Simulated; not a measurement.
# AlGaH (quartet): correlated methods under varied settings at distance Al1–H3 = 2.227 Å

Aim: run AlGaH (quartet) at one geometry under a spread of methods and options, and see what each costs and gives.

The runs use an electronic-structure code, Gaussian basis; the settings change from run to run.

32 further runs of the same task are left out: 25 that didn't finish, 7 set aside as unsound or not needed.

## 1. What is computed

The geometry derives from a PBE0/def2-TZVP stationary point (not a proven minimum). One bond is set to the value named and the two fragments are kept rigid. No spin-orbit coupling is included. The filled d shell of Ga may be among the frozen orbitals whatever the setting's name suggests; the logs give the count.

3 atoms, charge 0, spin multiplicity 4.

Atoms are counted from 1 here; the program's logs count them from 0.

Bond lengths: Al1–Ga2 2.344 Å.

## 2. CISD/6-31G

File in.yaml:

```yaml
crystal:
  periodic: [false, false, false]
  atoms:
    - {symbol: Al, position_ang: [0.000000, 0.000000, 0.038867]}
    - {symbol: Ga, position_ang: [0.000000, 0.000000, -2.304733]}
    - {symbol: H, position_ang: [0.000000, 0.000000, 2.265867]}
basis:
  gaussian: {orbitals: 6-31G}
magnetization: {spin_polarized: false, initial_magnetization: 3}
correlation: {active_space: {ras: {orbitals: [2, 3, 20], electrons: 7, max_holes: 2, max_particles: 2}, fixed_orbitals: true}}
scf: {lower_state_search: off}
```

The run is started by

```bash
$ dft run in.yaml --threads 1 --pin off --events-out ev --progress --plain --max-ram 2393MiB
```

Output:

```text
Functional definition: HF
  name "HF"
  cite "Fock, Z. Phys. 61, 126 (1930) doi:10.1007/BF01340294"
  parent pbe
  exchange = exact_x
  correlation = 0
these checks for a lower state are left out or cut short: stability, starts, cluster_reference, orbital_swaps, neighbouring_geometries, increment
420 factors; integrals over basis functions are off by at most 1.6e-4 eV
mean field evaluation 1: about -58919.2424 eV, gradient 4.7e0 eV
mean field evaluation 2: about -58919.2590 eV, gradient 4.7e0 eV
mean field evaluation 4: about -58919.6167 eV, gradient 1.6e0 eV
mean field evaluation 8: about -58919.7329 eV, gradient 1.1e0 eV
mean field evaluation 16: about -58919.9579 eV, gradient 2.1e-1 eV
mean field -58919.95872902 eV, -2165.2685459089 hartree, gradient 2.9e-6 eV, S^2 3.750000; 0 other end points of the search recorded, 0 dependent functions left out
reference -58919.95872902 eV, -2165.2685459089 hartree; 24, 21 occupied and 20, 23 virtual orbitals, 420 factors
state -58922.26612453 eV, -2165.3533411301 hartree
Total energy: -58922.26612453 eV, -2165.3533411301 hartree
Checks for a lower state left out: stability, starts, cluster_reference, orbital_swaps, neighbouring_geometries, increment
```

Run time: 7.5 s. Hardware: 1 thread of Intel Xeon at 2.50GHz, shared host.

From the report: 6,198 determinants.

## 3. CCSD on ROHF/STO-3G

File in.yaml:

```yaml
crystal:
  periodic: [false, false, false]
  atoms:
    - {symbol: Al, position_ang: [0.000000, 0.000000, 0.038867]}
    - {symbol: Ga, position_ang: [0.000000, 0.000000, -2.304733]}
    - {symbol: H, position_ang: [0.000000, 0.000000, 2.265867]}
basis:
  gaussian: {orbitals: STO-3G}
magnetization: {spin_polarized: false, initial_magnetization: 3}
correlation: {method: ccsd, electrons: valence}
scf: {lower_state_search: off}
```

Same command.

Output:

```text
Functional definition: HF
  name "HF"
  cite "Fock, Z. Phys. 61, 126 (1930) doi:10.1007/BF01340294"
  parent pbe
  exchange = exact_x
  correlation = 0
these checks for a lower state are left out or cut short: stability, starts, cluster_reference, orbital_swaps, neighbouring_geometries, increment
275 factors; integrals over basis functions are off by at most 1.4e-4 eV
mean field evaluation 1: about -58239.3558 eV, gradient 1.7e1 eV
mean field evaluation 2: about -58239.3626 eV, gradient 1.7e1 eV
mean field evaluation 4: about -58231.9014 eV, gradient 2.2e1 eV
mean field evaluation 8: about -58238.0011 eV, gradient 1.4e1 eV
mean field evaluation 16: about -58244.4718 eV, gradient 2.1e-2 eV
mean field -58244.47191145 eV, -2140.4448632246 hartree, gradient 2.3e-6 eV, S^2 3.750000; 0 other end points of the search recorded, 0 dependent functions left out
14 core orbitals not correlated: weight in the atoms' cores, before any rotation towards them, 0.999 or more for the frozen orbitals, at most 0.001 for the correlated occupied ones
reference -58244.47191145 eV, -2140.4448632246 hartree; 10, 7 occupied and 4, 7 virtual orbitals, 275 factors
second order -1.55296095 eV of doubles, -0.02778295 eV of singles
cycle   1  -2.07963833 eV  change   -5.0e-1 eV  update   1.1e-1
cycle   2  -2.50782346 eV  change   -4.3e-1 eV  update   6.0e-2
cycle   3  -2.55245995 eV  change   -4.5e-2 eV  update   2.2e-2
cycle   4  -2.57036207 eV  change   -1.8e-2 eV  update   1.4e-2
cycle   5  -2.58647906 eV  change   -1.6e-2 eV  update   8.4e-3
cycle   6  -2.58719292 eV  change   -7.1e-4 eV  update   4.5e-3
cycle   7  -2.58686268 eV  change    3.3e-4 eV  update   2.3e-3
cycle   8  -2.58923316 eV  change   -2.4e-3 eV  update   1.0e-3
cycle   9  -2.58980263 eV  change   -5.7e-4 eV  update   6.1e-4
cycle  10  -2.58928933 eV  change    5.1e-4 eV  update   4.6e-4
cycle  11  -2.58941946 eV  change   -1.3e-4 eV  update   3.4e-4
cycle  12  -2.58945733 eV  change   -3.8e-5 eV  update   2.5e-4
cycle  13  -2.58976067 eV  change   -3.0e-4 eV  update   1.7e-4
cycle  14  -2.58976816 eV  change   -7.5e-6 eV  update   9.7e-5
cycle  15  -2.58974584 eV  change    2.2e-5 eV  update   6.8e-5
cycle  16  -2.58974774 eV  change   -1.9e-6 eV  update   5.7e-5
cycle  17  -2.58977887 eV  change   -3.1e-5 eV  update   4.7e-5
cycle  18  -2.58978906 eV  change   -1.0e-5 eV  update   3.6e-5
cycle  19  -2.58979908 eV  change   -1.0e-5 eV  update   2.7e-5
cycle  20  -2.58977675 eV  change    2.2e-5 eV  update   2.0e-5
cycle  21  -2.58975144 eV  change    2.5e-5 eV  update   1.5e-5
cycle  22  -2.58974840 eV  change    3.0e-6 eV  update   1.2e-5
Total energy: -58247.06165984 eV, -2140.5400347229 hartree
Checks for a lower state left out: stability, starts, cluster_reference, orbital_swaps, neighbouring_geometries, increment
```

Run time: 2.5 s. Hardware: 1 thread of Intel Xeon at 2.50GHz, shared host.

From the report: correlation -2.5897 eV; T1 0.035; largest double amplitude 0.26.

## 4. MRCISD+Q(3,8)/6-31G

in.yaml, as its differences from that of step 3:

```diff
@@ -7,5 +7,5 @@
 basis:
-  gaussian: {orbitals: STO-3G}
+  gaussian: {orbitals: 6-31G, fitting: {mean_field: def2-universal-jkfit}, point_charges: [{charge: 1.00, position_ang: [4.094, -0.402, 0.118]}]}
 magnetization: {spin_polarized: false, initial_magnetization: 3}
-correlation: {method: ccsd, electrons: valence}
+correlation: {method: fic_mrcisd_q, electrons: outside_noble_gas, active_space: {window: {electrons: 3, orbitals: 8}}}
 scf: {lower_state_search: off}
```

The command is unchanged.

Output:

```text
Functional definition: HF
  name "HF"
  cite "Fock, Z. Phys. 61, 126 (1930) doi:10.1007/BF01340294"
  parent pbe
  exchange = exact_x
  correlation = 0
these checks for a lower state are left out or cut short: stability, starts, cluster_reference, orbital_swaps, neighbouring_geometries, increment
412 factors; integrals over basis functions are off by at most 1.2e-1 eV
mean field evaluation 1: about -58919.4454 eV, gradient 5.4e0 eV
mean field evaluation 2: about -58919.7156 eV, gradient 4.1e0 eV
mean field evaluation 4: about -58919.8829 eV, gradient 8.1e-1 eV
mean field evaluation 8: about -58919.7798 eV, gradient 7.0e-1 eV
mean field -58920.12102209 eV, -2165.2745100692 hartree, gradient 1.8e-6 eV, S^2 3.750000; 0 other end points of the search recorded, 0 dependent functions left out
reference -58920.12102209 eV, -2165.2745100692 hartree; 24, 21 occupied and 20, 23 virtual orbitals, 412 factors
state -58920.48307843 eV, -2165.2878153944 hartree
contracted CI cycle   1: correlation 0.00000000 eV, 0.0000000000 hartree, residual 7.01e0 eV
contracted CI cycle   2: correlation -1.76864990 eV, -0.0649966850 hartree, residual 2.21e0 eV
contracted CI cycle   3: correlation -1.97685478 eV, -0.0726480731 hartree, residual 8.93e-1 eV
contracted CI cycle   4: correlation -2.00844840 eV, -0.0738091172 hartree, residual 4.09e-1 eV
contracted CI cycle   5: correlation -2.01465554 eV, -0.0740372257 hartree, residual 1.88e-1 eV
contracted CI cycle   6: correlation -2.01610234 eV, -0.0740903944 hartree, residual 9.37e-2 eV
contracted CI cycle   7: correlation -2.01651321 eV, -0.0741054936 hartree, residual 5.09e-2 eV
contracted CI cycle   8: correlation -2.01661330 eV, -0.0741091719 hartree, residual 2.12e-2 eV
contracted CI cycle   9: correlation -2.01662741 eV, -0.0741096906 hartree, residual 7.59e-3 eV
contracted CI cycle  10: correlation -2.01662927 eV, -0.0741097586 hartree, residual 2.83e-3 eV
contracted CI cycle  11: correlation -2.01662953 eV, -0.0741097685 hartree, residual 1.07e-3 eV
contracted CI cycle  12: correlation -2.01662958 eV, -0.0741097700 hartree, residual 4.39e-4 eV
state -58920.48307843 eV, -2165.2878153944 hartree; corrected -58922.77700230 eV, -2165.3721155419 hartree
Total energy: -58922.77700230 eV, -2165.3721155419 hartree
Checks for a lower state left out: stability, starts, cluster_reference, orbital_swaps, neighbouring_geometries, increment
```

Run time: 17 s. Hardware: 1 thread of Intel Xeon at 2.50GHz, shared host; peak memory 0.27 GiB.

From the report: 56 determinants; active occupations 0.99, 0.97, 0.97, 0.03, 0.03, 0.01, 0.00, 0.00.

## 5. CASSCF(3,4)/6-31G

File in.yaml:

```yaml
crystal:
  periodic: [false, false, false]
  atoms:
    - {symbol: Al, position_ang: [0.000000, 0.000000, 0.038867]}
    - {symbol: Ga, position_ang: [0.000000, 0.000000, -2.304733]}
    - {symbol: H, position_ang: [0.000000, 0.000000, 2.265867]}
basis:
  gaussian: {orbitals: 6-31G}
magnetization: {spin_polarized: false, initial_magnetization: 3}
correlation: {active_space: {window: {electrons: 3, orbitals: 4}}}
output: {forces: true}
```

Same command.

Output:

```text
Functional definition: HF
  name "HF"
  cite "Fock, Z. Phys. 61, 126 (1930) doi:10.1007/BF01340294"
  parent pbe
  exchange = exact_x
  correlation = 0
420 factors; integrals over basis functions are off by at most 1.6e-4 eV
mean field evaluation 1: about -58919.2424 eV, gradient 4.7e0 eV
mean field evaluation 2: about -58919.2590 eV, gradient 4.7e0 eV
mean field evaluation 4: about -58919.6167 eV, gradient 1.6e0 eV
mean field evaluation 8: about -58919.7329 eV, gradient 1.1e0 eV
mean field evaluation 16: about -58919.9579 eV, gradient 2.1e-1 eV
mean field evaluation 32: about -58919.2496 eV, gradient 6.2e0 eV
mean field evaluation 64: about -58919.9586 eV, gradient 5.6e-2 eV
mean field -58919.95872902 eV, -2165.2685459089 hartree, gradient 2.9e-6 eV, S^2 3.750000; 5 other end points of the search recorded, 0 dependent functions left out
reference -58919.95872902 eV, -2165.2685459089 hartree; 24, 21 occupied and 20, 23 virtual orbitals, 420 factors
state -58919.95872902 eV, -2165.2685459089 hartree
the calculation of the forces begins
Total energy: -58919.95872902 eV, -2165.2685459089 hartree
Atom 0 at     0.000000     0.000000     0.038867 Å, force    -0.000000    -0.000000     3.021590 eV/Å
Atom 1 at     0.000000     0.000000    -2.304733 Å, force     0.000000     0.000000    -0.028535 eV/Å
Atom 2 at     0.000000     0.000000     2.265867 Å, force     0.000000     0.000000    -2.993055 eV/Å
Dipole moment:    -0.000000    -0.000000    -0.306726 e Å
```

It took 15 s on 1 thread of Intel Xeon at 2.50GHz, shared host.

From the report: 4 determinants; active occupations 1.00, 1.00, 1.00, 0.00. With so small a space the active step adds no correlation: the energy is the mean field's.

## 6. BCCD(T) on UHF/6-31G

in.yaml, as its differences from that of step 5:

```diff
@@ -8,4 +8,5 @@
   gaussian: {orbitals: 6-31G}
-magnetization: {spin_polarized: false, initial_magnetization: 3}
-correlation: {active_space: {window: {electrons: 3, orbitals: 4}}}
+magnetization: {spin_polarized: true, initial_magnetization: 3}
+correlation: {method: bccd_t, electrons: outside_noble_gas}
+scf: {omitted_lower_state_checks: [cluster_reference]}
 output: {forces: true}
```

Same command.

Output:

```text
Functional definition: HF
  name "HF"
  cite "Fock, Z. Phys. 61, 126 (1930) doi:10.1007/BF01340294"
  parent pbe
  exchange = exact_x
  correlation = 0
these checks for a lower state are left out or cut short: cluster_reference
420 factors; integrals over basis functions are off by at most 1.6e-4 eV
mean field evaluation 1: about -58919.3667 eV, gradient 4.7e0 eV
mean field evaluation 2: about -58919.3884 eV, gradient 4.7e0 eV
mean field evaluation 4: about -58920.0118 eV, gradient 1.9e0 eV
mean field evaluation 8: about -58920.1775 eV, gradient 2.6e-1 eV
mean field evaluation 16: about -58919.2904 eV, gradient 3.2e0 eV
mean field evaluation 32: about -58920.0439 eV, gradient 1.2e0 eV
mean field -58920.18423231 eV, -2165.2768330023 hartree, gradient 1.9e-6 eV, S^2 3.951175; 4 other end points of the search recorded, 0 dependent functions left out
19 core orbitals not correlated: weight in the atoms' cores, before any rotation towards them, 0.997 or more for the frozen orbitals, at most 0.001 for the correlated occupied ones
reference -58920.18423231 eV, -2165.2768330023 hartree; 5, 2 occupied and 20, 23 virtual orbitals, 420 factors
second order -1.36233266 eV of doubles, -0.00000000 eV of singles
cycle   1  -1.77155882 eV  change   -4.1e-1 eV  update   8.8e-2
cycle   2  -2.07515751 eV  change   -3.0e-1 eV  update   5.5e-2
cycle   3  -2.16821249 eV  change   -9.3e-2 eV  update   3.3e-2
cycle   4  -2.18990088 eV  change   -2.2e-2 eV  update   1.9e-2
cycle   5  -2.20143426 eV  change   -1.2e-2 eV  update   1.2e-2
cycle   6  -2.19433172 eV  change    7.1e-3 eV  update   7.0e-3
cycle   7  -2.19991046 eV  change   -5.6e-3 eV  update   3.9e-3
cycle   8  -2.19988181 eV  change    2.9e-5 eV  update   2.4e-3
cycle   9  -2.19869299 eV  change    1.2e-3 eV  update   1.0e-3
cycle  10  -2.19980879 eV  change   -1.1e-3 eV  update   4.3e-4
cycle  11  -2.19951347 eV  change    3.0e-4 eV  update   2.1e-4
cycle  12  -2.19955230 eV  change   -3.9e-5 eV  update   1.1e-4
cycle  13  -2.19948434 eV  change    6.8e-5 eV  update   4.9e-5
cycle  14  -2.19949984 eV  change   -1.5e-5 eV  update   1.9e-5
cycle  15  -2.19950576 eV  change   -5.9e-6 eV  update   8.0e-6
cycle  16  -2.19950616 eV  change   -4.0e-7 eV  update   3.5e-6
cycle  17  -2.19950618 eV  change   -1.9e-8 eV  update   1.5e-6
cycle  18  -2.19950612 eV  change    5.7e-8 eV  update   7.6e-7
cycle  19  -2.19950646 eV  change   -3.4e-7 eV  update   3.3e-7
perturbative correction -0.09150666 eV, -0.0033628078 hartree
the calculation of the forces begins
Total energy: -58922.47524544 eV, -2165.3610261817 hartree
Atom 0 at     0.000000     0.000000     0.038867 Å, force    -0.000000    -0.000000     2.829686 eV/Å
Atom 1 at     0.000000     0.000000    -2.304733 Å, force     0.000000     0.000000    -0.973231 eV/Å
Atom 2 at     0.000000     0.000000     2.265867 Å, force     0.000000     0.000000    -1.856455 eV/Å
Dipole moment:     0.000000    -0.000000    -0.258575 e Å
Checks for a lower state left out: cluster_reference
```

Run time: 11 s. Hardware: 1 thread of Intel Xeon at 2.50GHz, shared host.

From the report: ⟨S²⟩ of the determinant 3.951 (pure quartet: 3.75); correlation -2.2910 eV; largest double amplitude 0.14.

## 7. CCSDT(Q)/B on ROHF/6-31G

File in.yaml:

```yaml
crystal:
  periodic: [false, false, false]
  atoms:
    - {symbol: Al, position_ang: [0.000000, 0.000000, 0.038867]}
    - {symbol: Ga, position_ang: [0.000000, 0.000000, -2.304733]}
    - {symbol: H, position_ang: [0.000000, 0.000000, 2.265867]}
basis:
  gaussian: {orbitals: 6-31G}
magnetization: {spin_polarized: false, initial_magnetization: 3}
correlation: {method: ccsdt_q_b, electrons: outside_noble_gas}
```

Same command.

Output:

```text
Functional definition: HF
  name "HF"
  cite "Fock, Z. Phys. 61, 126 (1930) doi:10.1007/BF01340294"
  parent pbe
  exchange = exact_x
  correlation = 0
724 factors; integrals over basis functions are off by at most 1.2e-7 eV
mean field evaluation 1: about -58919.2259 eV, gradient 4.7e0 eV
mean field evaluation 2: about -58919.2557 eV, gradient 4.8e0 eV
mean field evaluation 4: about -58919.6160 eV, gradient 1.6e0 eV
mean field evaluation 8: about -58919.7323 eV, gradient 1.1e0 eV
mean field evaluation 16: about -58919.9581 eV, gradient 2.1e-1 eV
mean field evaluation 32: about -58919.7992 eV, gradient 1.2e0 eV
mean field evaluation 64: about -58919.9423 eV, gradient 3.4e-1 eV
mean field evaluation 96: about -58916.6293 eV, gradient 4.2e0 eV
mean field evaluation 128: about -58913.6595 eV, gradient 1.5e-1 eV
mean field evaluation 160: about -58918.5532 eV, gradient 6.7e-4 eV
mean field evaluation 192: about -58912.3717 eV, gradient 1.7e0 eV
mean field evaluation 224: about -58916.0515 eV, gradient 6.0e-2 eV
mean field evaluation 256: about -58917.6468 eV, gradient 6.0e0 eV
mean field evaluation 288: about -58918.5523 eV, gradient 1.2e-1 eV
mean field evaluation 320: about -58917.9281 eV, gradient 3.3e-3 eV
mean field evaluation 352: about -58916.6746 eV, gradient 1.4e0 eV
mean field evaluation 384: about -58916.6379 eV, gradient 8.1e-4 eV
mean field -58919.95889273 eV, -2165.2685519254 hartree, gradient 1.2e-6 eV, S^2 3.750000; 7 other end points of the search recorded, 0 dependent functions left out
mean field evaluation 416: about -58920.1685 eV, gradient 2.9e-1 eV
determinant -58919.95889273 eV, -2165.2685519254 hartree, with singles and doubles -58922.36810369 eV, -2165.3570887950 hartree
determinant -58918.55319837 eV, -2165.2168936105 hartree, with singles and doubles -58920.58556103 eV, -2165.2915815606 hartree
determinant -58917.92805518 eV, -2165.1939200220 hartree, with singles and doubles -58919.95851404 eV, -2165.2685380088 hartree
determinant -58916.95035558 eV, -2165.1579902241 hartree, with singles and doubles -58919.68764476 eV, -2165.2585837463 hartree
determinant -58916.63790724 eV, -2165.1465079595 hartree, with singles and doubles -58920.02478256 eV, -2165.2709733319 hartree
19 core orbitals not correlated: weight in the atoms' cores, before any rotation towards them, 0.998 or more for the frozen orbitals, at most 0.001 for the correlated occupied ones
reference -58919.95889273 eV, -2165.2685519254 hartree; 5, 2 occupied and 20, 23 virtual orbitals, 724 factors
second order -1.58726370 eV of doubles, -0.03988975 eV of singles
cycle   1  -2.04273266 eV  change   -4.1e-1 eV  update   9.4e-2
cycle   2  -2.41560687 eV  change   -3.7e-1 eV  update   5.6e-2
cycle   3  -2.48354814 eV  change   -6.8e-2 eV  update   2.9e-2
cycle   4  -2.52412547 eV  change   -4.1e-2 eV  update   1.9e-2
cycle   5  -2.54127125 eV  change   -1.7e-2 eV  update   1.1e-2
cycle   6  -2.54425102 eV  change   -3.0e-3 eV  update   6.7e-3
cycle   7  -2.54505105 eV  change   -8.0e-4 eV  update   3.7e-3
cycle   8  -2.54902644 eV  change   -4.0e-3 eV  update   2.0e-3
cycle   9  -2.54974661 eV  change   -7.2e-4 eV  update   1.1e-3
cycle  10  -2.54914730 eV  change    6.0e-4 eV  update   5.5e-4
cycle  11  -2.54941019 eV  change   -2.6e-4 eV  update   2.8e-4
cycle  12  -2.54957957 eV  change   -1.7e-4 eV  update   1.7e-4
cycle  13  -2.54969236 eV  change   -1.1e-4 eV  update   8.1e-5
cycle  14  -2.54963997 eV  change    5.2e-5 eV  update   4.5e-5
cycle  15  -2.54961385 eV  change    2.6e-5 eV  update   1.8e-5
cycle  16  -2.54961886 eV  change   -5.0e-6 eV  update   9.5e-6
cycle  17  -2.54962836 eV  change   -9.5e-6 eV  update   5.3e-6
cycle  18  -2.54963369 eV  change   -5.3e-6 eV  update   2.5e-6
cycle  19  -2.54963486 eV  change   -1.2e-6 eV  update   1.3e-6
cycle  20  -2.54963418 eV  change    6.8e-7 eV  update   6.8e-7
cycle  21  -2.54963326 eV  change    9.2e-7 eV  update   3.6e-7
cycle  22  -2.54963292 eV  change    3.4e-7 eV  update   1.8e-7
perturbative correction -0.00898278 eV, -0.0003301110 hartree
Total energy: -58922.51750843 eV, -2165.3625793181 hartree
```

It took 42 s on 1 thread of Intel Xeon at 2.50GHz, shared host.

From the report: correlation -2.5586 eV; T1 0.062; largest double amplitude 0.18.

## 8. All runs side by side

Where basis and cores are those of an earlier FCI/6-31G run (-58922.5208 eV), and the state is the same kind, the miss against it is given.

```
                                      level         correlated  functions  energy (eV)  from FCI (meV)   time
                                 CISD/6-31G  outside noble gas         44  -58922.2661           254.6  7.5 s
                        CCSD on ROHF/STO-3G            valence         28  -58247.0617                  2.5 s
MRCISD+Q(3,8)/6-31G (beside a point charge)  outside noble gas         44  -58922.7770                   17 s
                          CASSCF(3,4)/6-31G                            44  -58919.9587          2562.0   15 s
                       BCCD(T) on UHF/6-31G  outside noble gas         44  -58922.4752            45.5   11 s
                   CCSDT(Q)/B on ROHF/6-31G  outside noble gas         44  -58922.5175             3.3   42 s
```

## 9. What came out

| quantity | value |
| --- | --- |
| runs | 6 |
| quickest | CCSD on ROHF/STO-3G, 2.5 s |
| slowest | CCSDT(Q)/B on ROHF/6-31G, 42 s |

**Reading.** Total energies in different bases, with other cores or another treatment of relativity can't be set against each other. CCSDT(Q)/B on ROHF/6-31G took 17 times as long as CCSD on ROHF/STO-3G; the jobs differ in more than the method. Among the correlated runs with a miss given, it spans +3 to +255 meV. Hartree-Fock, CASSCF and CASCI lack dynamic correlation by design.
